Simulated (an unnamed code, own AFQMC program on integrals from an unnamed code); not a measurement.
# The zirconium atom (triplet): quantum Monte Carlo beside coupled cluster, def2-TZVP

How near does AFQMC come to the top of the ladder for the zirconium atom (triplet)?

Method: def2-TZVP, frozen cores; program: unnamed code, Gaussian basis, and an in-house AFQMC program on its integrals; all values are calculated.

Plan: Full CI; PBE (unrestricted); CCSD(T) on UHF; r2SCAN (unrestricted); PBE0 (unrestricted); B3LYP (unrestricted); Full CI; wB97M-V (unrestricted); B2PLYP (unrestricted); Full CI (quintet); CCSDT(Q) on UHF; Phaseless AFQMC, CISD trial on UHF; Phaseless AFQMC, single-determinant trial on UHF; Free-projection AFQMC, CISD trial on UHF.

## Step 1: The atom

A free atom, in its lowest state of this spin that the program finds. No spin-orbit coupling is included. Elements past krypton take def2 core potentials.

1 atom, charge 0, spin multiplicity 3.

## Step 2: Full CI

in.yaml reads:

```yaml
crystal:
  periodic: [false, false, false]
  atoms:
    - {symbol: Zr, position_ang: [0.000000, 0.000000, 0.000000]}
basis:
  gaussian: {orbitals: def2-TZVP}
magnetization: {spin_polarized: false, initial_magnetization: 2}
correlation: {method: fci, electrons: outside_noble_gas}
```

The run is started by

```sh
$ dft run in.yaml --threads 1 --pin off --events-out ev --progress --plain --max-ram 16896MiB --backend cuda --devices 0, --max-vram 18GiB
```

What it wrote, shortened:

```text
Functional definition: HF
  name "HF"
  cite "Fock, Z. Phys. 61, 126 (1930) doi:10.1007/BF01340294"
  parent pbe
[...]
358 factors; integrals over basis functions are off by at most 2.5e-8 eV
[...]
mean field -1263.65143158 eV, -46.4383335767 hartree, gradient 3.3e-6 eV, S^2 2.000000; 11 other end points of the search recorded, 0 dependent functions left out
[...]
determinant -1263.65143158 eV, -46.4383335767 hartree, with singles and doubles -1265.11217381 eV, -46.4920148636 hartree
determinant -1263.44162623 eV, -46.4306233725 hartree, with singles and doubles -1265.01198147 eV, -46.4883328631 hartree
determinant -1263.65143158 eV, -46.4383335767 hartree, with singles and doubles -1265.11073663 eV, -46.4919620484 hartree
determinant -1263.44162623 eV, -46.4306233725 hartree, with singles and doubles -1265.02205323 eV, -46.4887029933 hartree
4 core orbitals not correlated: weight in the atoms' cores, before any rotation towards them, 1.000 or more for the frozen orbitals, at most 0.000 for the correlated occupied ones
reference -1263.65143158 eV, -46.4383335767 hartree; 3, 1 occupied and 33, 35 virtual orbitals, 358 factors
state -1265.20831780 eV, -46.4955480903 hartree
Total energy: -1265.20831780 eV, -46.4955480903 hartree
```

It took 5.5 s on 1 × NVIDIA H100 80GB HBM3 with 1 thread of AMD EPYC 7R13 (Zen 3), shared host; peak host memory 1.6 GiB.

From the report: 49,248 determinants, symmetry B2g.

## Step 3: PBE (unrestricted)

in.yaml reads:

```yaml
crystal:
  periodic: [false, false, false]
  atoms:
    - {symbol: Zr, position_ang: [0.000000, 0.000000, 0.000000]}
basis:
  gaussian: {orbitals: def2-TZVP}
magnetization: {spin_polarized: true, initial_magnetization: 2}
hamiltonian: {xc: {name: PBE}}
output: {orbitals: {seedname: orbitals}}
```

The run is started by

```sh
$ dft run in.yaml --threads 1 --pin off --events-out ev --progress --plain --max-ram 5632MiB --backend cpu
```

What it wrote, shortened:

```text
Functional definition: PBE
  name "PBE"
  cite "Perdew, Burke & Ernzerhof, Phys. Rev. Lett. 77, 3865 (1996) doi:10.1103/PhysRevLett.77.3865"
  parent pbe
[...]
325 factors; their error is unknown
[...]
mean field -1276.22755340 eV, -46.9004975292 hartree, gradient 1.7e-5 eV, S^2 2.421096; 6 other end points of the search recorded, 0 dependent functions left out
reference -1276.22757973 eV, -46.9004984970 hartree; 7, 5 occupied and 33, 35 virtual orbitals, 325 factors
Total energy: -1276.22757973 eV, -46.9004984970 hartree
```

It took 7.5 s on 1 thread of AMD EPYC 7R13 (Zen 3), shared host; peak memory 1.6 GiB.

From the report: ⟨S²⟩ of the determinant 2.421 (pure triplet: 2.00).

## Step 4: CCSD(T) on UHF

in.yaml: that of step 3 with these lines changed.

```diff
@@ -7,3 +7,2 @@
 magnetization: {spin_polarized: true, initial_magnetization: 2}
-hamiltonian: {xc: {name: PBE}}
-output: {orbitals: {seedname: orbitals}}
+correlation: {method: ccsd_t, electrons: outside_noble_gas, hamiltonian_folder: ham}
```

The run is started by

```sh
$ dft run in.yaml --threads 1 --pin off --events-out ev --progress --plain --max-ram 16896MiB --backend cuda --devices 0, --max-vram 18GiB
```

What it wrote, shortened:

```text
Functional definition: HF
  name "HF"
  cite "Fock, Z. Phys. 61, 126 (1930) doi:10.1007/BF01340294"
  parent pbe
[...]
242 factors; integrals over basis functions are off by at most 2.4e-4 eV
[...]
mean field -1263.77017947 eV, -46.4426974813 hartree, gradient 1.8e-6 eV, S^2 2.014622; 32 other end points of the search recorded, 0 dependent functions left out
determinant -1263.77017947 eV, -46.4426974813 hartree, with singles and doubles -1265.20925489 eV, -46.4955825276 hartree
determinant -1263.58326281 eV, -46.4358284210 hartree, with singles and doubles -1265.09541910 eV, -46.4913991394 hartree
determinant -1263.23445899 eV, -46.4230101169 hartree, with singles and doubles -1264.65756593 eV, -46.4753083322 hartree
determinant -1263.23428278 eV, -46.4230036413 hartree, with singles and doubles -1264.66738675 eV, -46.4756692407 hartree
[...]
determinant -1263.77017947 eV, -46.4426974813 hartree, with singles and doubles -1265.19597231 eV, -46.4950944018 hartree
determinant -1263.58326281 eV, -46.4358284210 hartree, with singles and doubles -1265.09256853 eV, -46.4912943830 hartree
determinant -1263.23428278 eV, -46.4230036413 hartree, with singles and doubles -1264.68046706 eV, -46.4761499334 hartree
determinant -1263.23428188 eV, -46.4230036081 hartree, with singles and doubles -1264.68017664 eV, -46.4761392604 hartree
4 core orbitals not correlated: weight in the atoms' cores, before any rotation towards them, 0.999 or more for the frozen orbitals, at most 0.000 for the correlated occupied ones
reference -1263.77017947 eV, -46.4426974813 hartree; 3, 1 occupied and 33, 35 virtual orbitals, 242 factors
second order -1.05010496 eV of doubles, -0.00000000 eV of singles
cycle   1  -1.42579224 eV  change    6.0e-7 eV  update   3.2e-6
perturbative correction -0.05996719 eV, -0.0022037537 hartree
Total energy: -1265.25593890 eV, -46.4972981335 hartree
```

It took 12 s on 1 × NVIDIA H100 80GB HBM3 with 1 thread of AMD EPYC 7R13 (Zen 3), shared host; peak host memory 1.6 GiB.

From the report: ⟨S²⟩ of the determinant 2.015 (pure triplet: 2.00); correlation -1.4858 eV; T1 0.024; largest double amplitude 0.09.

This run also writes the integrals to the folder ham.

## Step 5: r2SCAN (unrestricted)

in.yaml: that of step 4 with these lines changed.

```diff
@@ -7,2 +7,2 @@
 magnetization: {spin_polarized: true, initial_magnetization: 2}
-correlation: {method: ccsd_t, electrons: outside_noble_gas, hamiltonian_folder: ham}
+hamiltonian: {xc: {name: r2SCAN}}
```

The run is started by

```sh
$ dft run in.yaml --threads 1 --pin off --events-out ev --progress --plain --max-ram 5632MiB --backend cpu
```

What it wrote, shortened:

```text
Functional definition: r2SCAN
  name "r2SCAN"
  cite "Furness, Kaplan, Ning, Perdew & Sun, J. Phys. Chem. Lett. 11, 8208 (2020) doi:10.1021/acs.jpclett.0c02405"
  cite "Furness, Kaplan, Ning, Perdew & Sun, J. Phys. Chem. Lett. 11, 9248 (2020) doi:10.1021/acs.jpclett.0c03077"
  parent r2scan
[...]
325 factors; their error is unknown
[...]
mean field -1276.61546092 eV, -46.9147528679 hartree, gradient 3.0e-5 eV, S^2 2.648690; 15 other end points of the search recorded, 0 dependent functions left out
reference -1276.61548897 eV, -46.9147538986 hartree; 7, 5 occupied and 33, 35 virtual orbitals, 325 factors
Total energy: -1276.61548897 eV, -46.9147538986 hartree
```

Run time: 17 s. Hardware: 1 thread of AMD EPYC 7R13 (Zen 3), shared host; peak memory 1.6 GiB.

From the report: ⟨S²⟩ of the determinant 2.649 (pure triplet: 2.00). The determinant is far from a pure spin state, so its energy mixes those of several spin states (harmless only where they are near-degenerate, as at dissociation).

## Step 6: PBE0 (unrestricted)

in.yaml: that of step 5 with these lines changed.

```diff
@@ -7,2 +7,3 @@
 magnetization: {spin_polarized: true, initial_magnetization: 2}
-hamiltonian: {xc: {name: r2SCAN}}
+hamiltonian: {xc: {name: PBE0}}
+output: {orbitals: {seedname: orbitals}}
```

The command is unchanged.

What it wrote, shortened:

```text
Functional definition: PBE0
  name "PBE0"
  cite "Adamo & Barone, J. Chem. Phys. 110, 6158 (1999) doi:10.1063/1.478522"
  cite "Perdew, Burke & Ernzerhof, Phys. Rev. Lett. 77, 3865 (1996) doi:10.1103/PhysRevLett.77.3865"
  parent pbe
[...]
375 factors; their error is unknown
[...]
mean field -1275.73203698 eV, -46.8822876368 hartree, gradient 7.0e-6 eV, S^2 2.240411; 8 other end points of the search recorded, 0 dependent functions left out
reference -1275.73205666 eV, -46.8822883601 hartree; 7, 5 occupied and 33, 35 virtual orbitals, 375 factors
Total energy: -1275.73205666 eV, -46.8822883601 hartree
```

Wall time 4.4 s (1 thread of AMD EPYC 7R13 (Zen 3), shared host); peak memory 1.6 GiB.

From the report: ⟨S²⟩ of the determinant 2.240 (pure triplet: 2.00).

## Step 7: B3LYP (unrestricted)

in.yaml: that of step 6 with these lines changed.

```diff
@@ -7,3 +7,2 @@
 magnetization: {spin_polarized: true, initial_magnetization: 2}
-hamiltonian: {xc: {name: PBE0}}
-output: {orbitals: {seedname: orbitals}}
+hamiltonian: {xc: {name: B3LYP}}
```

Launched as before.

What it wrote, shortened:

```text
Functional definition: B3LYP
  name "B3LYP"
  cite "Stephens, Devlin, Chabalowski & Frisch, J. Phys. Chem. 98, 11623 (1994) doi:10.1021/j100096a001"
  cite "Becke, Phys. Rev. A 38, 3098 (1988) doi:10.1103/PhysRevA.38.3098"
  cite "Lee, Yang & Parr, Phys. Rev. B 37, 785 (1988) doi:10.1103/PhysRevB.37.785"
  cite "Vosko, Wilk & Nusair, Can. J. Phys. 58, 1200 (1980) doi:10.1139/p80-159"
[...]
346 factors; their error is unknown
[...]
mean field -1276.72643037 eV, -46.9188309198 hartree, gradient 6.8e-6 eV, S^2 2.002990; 6 other end points of the search recorded, 0 dependent functions left out
reference -1276.72657389 eV, -46.9188361943 hartree; 7, 5 occupied and 33, 35 virtual orbitals, 346 factors
Total energy: -1276.72657389 eV, -46.9188361943 hartree
```

Run time: 2 s. Hardware: 1 thread of AMD EPYC 7R13 (Zen 3), shared host; peak memory 1.6 GiB.

From the report: ⟨S²⟩ of the determinant 2.003 (pure triplet: 2.00).

## Step 8: Full CI

in.yaml reads:

```yaml
hamiltonian:
  integrals:
    folder: ../ham
correlation: {method: fci}
```

The run is started by

```sh
$ dft run in.yaml --threads 1 --pin off --events-out ev --progress --plain --max-ram 16896MiB --backend cuda --devices 0, --max-vram 18GiB
```

What it wrote:

```text
Functional definition: HF
  name "HF"
  cite "Fock, Z. Phys. 61, 126 (1930) doi:10.1007/BF01340294"
  parent pbe
  exchange = exact_x
  correlation = 0
reference -1263.77017947 eV, -46.4426974813 hartree; 3, 1 occupied and 33, 35 virtual orbitals, 242 factors
state -1265.28926570 eV, -46.4985228705 hartree
Total energy: -1265.28926570 eV, -46.4985228705 hartree
```

Run time: 21 s. Hardware: 1 × NVIDIA H100 80GB HBM3 with 1 thread of AMD EPYC 7R13 (Zen 3), shared host; peak host memory 1.6 GiB.

From the report: 32,016 determinants.

## Step 9: wB97M-V (unrestricted)

in.yaml reads:

```yaml
crystal:
  periodic: [false, false, false]
  atoms:
    - {symbol: Zr, position_ang: [0.000000, 0.000000, 0.000000]}
basis:
  gaussian: {orbitals: def2-TZVP}
magnetization: {spin_polarized: true, initial_magnetization: 2}
hamiltonian: {xc: {name: wB97M-V}}
output: {orbitals: {seedname: orbitals}}
```

The run is started by

```sh
$ dft run in.yaml --threads 1 --pin off --events-out ev --progress --plain --max-ram 5632MiB --backend cpu
```

What it wrote, shortened:

```text
Functional definition: wB97M-V
  name "wB97M-V"
  cite "Mardirossian & Head-Gordon, J. Chem. Phys. 144, 214110 (2016) doi:10.1063/1.4952647"
  cite "Becke, J. Chem. Phys. 107, 8554 (1997) doi:10.1063/1.475007"
  cite "Vydrov & Van Voorhis, J. Chem. Phys. 133, 244103 (2010) doi:10.1063/1.3521275"
  # Of w^i u^j: cxij and so on, Table III.
[...]
  gx(w, u) = 1 - cx + cx01*u + cx10*w
  gss(w, u) = css00 + css04*u^4 + css10*w + css20*w^2 + css43*w^4*u^3
  gos(w, u) = cos00 + cos10*w + (cos20 + cos21*u)*w^2 + (cos60 + cos61*u)*w^6
[...]
      + integral(e_c_pw_mod_opposite_spin*gos(b97_w_opposite, b97_u_opposite)) + vv10(b, c)
343 factors; their error is unknown
77 factors; integrals over basis functions are off by at most 2.0e-4 eV
[...]
mean field -1273.96653152 eV, -46.8174065080 hartree, gradient 1.2e-5 eV, S^2 2.002380; 5 other end points of the search recorded, 0 dependent functions left out
reference -1273.96656059 eV, -46.8174075763 hartree; 7, 5 occupied and 33, 35 virtual orbitals, 343 factors
Total energy: -1273.96656059 eV, -46.8174075763 hartree
```

Wall time 10 s (1 thread of AMD EPYC 7R13 (Zen 3), shared host); peak memory 1.6 GiB.

From the report: ⟨S²⟩ of the determinant 2.002 (pure triplet: 2.00).

## Step 10: B2PLYP (unrestricted)

in.yaml: that of step 9 with these lines changed.

```diff
@@ -7,3 +7,3 @@
 magnetization: {spin_polarized: true, initial_magnetization: 2}
-hamiltonian: {xc: {name: wB97M-V}}
-output: {orbitals: {seedname: orbitals}}
+hamiltonian: {xc: {name: B2PLYP}}
+correlation: {electrons: outside_noble_gas}
```

Same command.

What it wrote, shortened:

```text
Functional definition: B2PLYP
  name "B2PLYP"
  cite "Grimme, J. Chem. Phys. 124, 034108 (2006) doi:10.1063/1.2148954"
  cite "Becke, Phys. Rev. A 38, 3098 (1988) doi:10.1103/PhysRevA.38.3098"
  cite "Lee, Yang & Parr, Phys. Rev. B 37, 785 (1988) doi:10.1103/PhysRevB.37.785"
[...]
242 factors; integrals over basis functions are off by at most 2.4e-4 eV
[...]
mean field -1271.56913007 eV, -46.7293036295 hartree, gradient 3.6e-6 eV, S^2 2.005173; 6 other end points of the search recorded, 0 dependent functions left out
4 core orbitals not correlated: weight in the atoms' cores, before any rotation towards them, 1.000 or more for the frozen orbitals, at most 0.000 for the correlated occupied ones
reference -1271.56921773 eV, -46.7293068509 hartree; 3, 1 occupied and 33, 35 virtual orbitals, 242 factors
second order -1.43101515 eV of doubles, -0.00000000 eV of singles
Total energy: -1271.95559182 eV, -46.7435058369 hartree
```

Wall time 1.6 s (1 thread of AMD EPYC 7R13 (Zen 3), shared host); peak memory 1.6 GiB.

From the report: ⟨S²⟩ of the determinant 2.005 (pure triplet: 2.00).

[end of part 1 of 2]
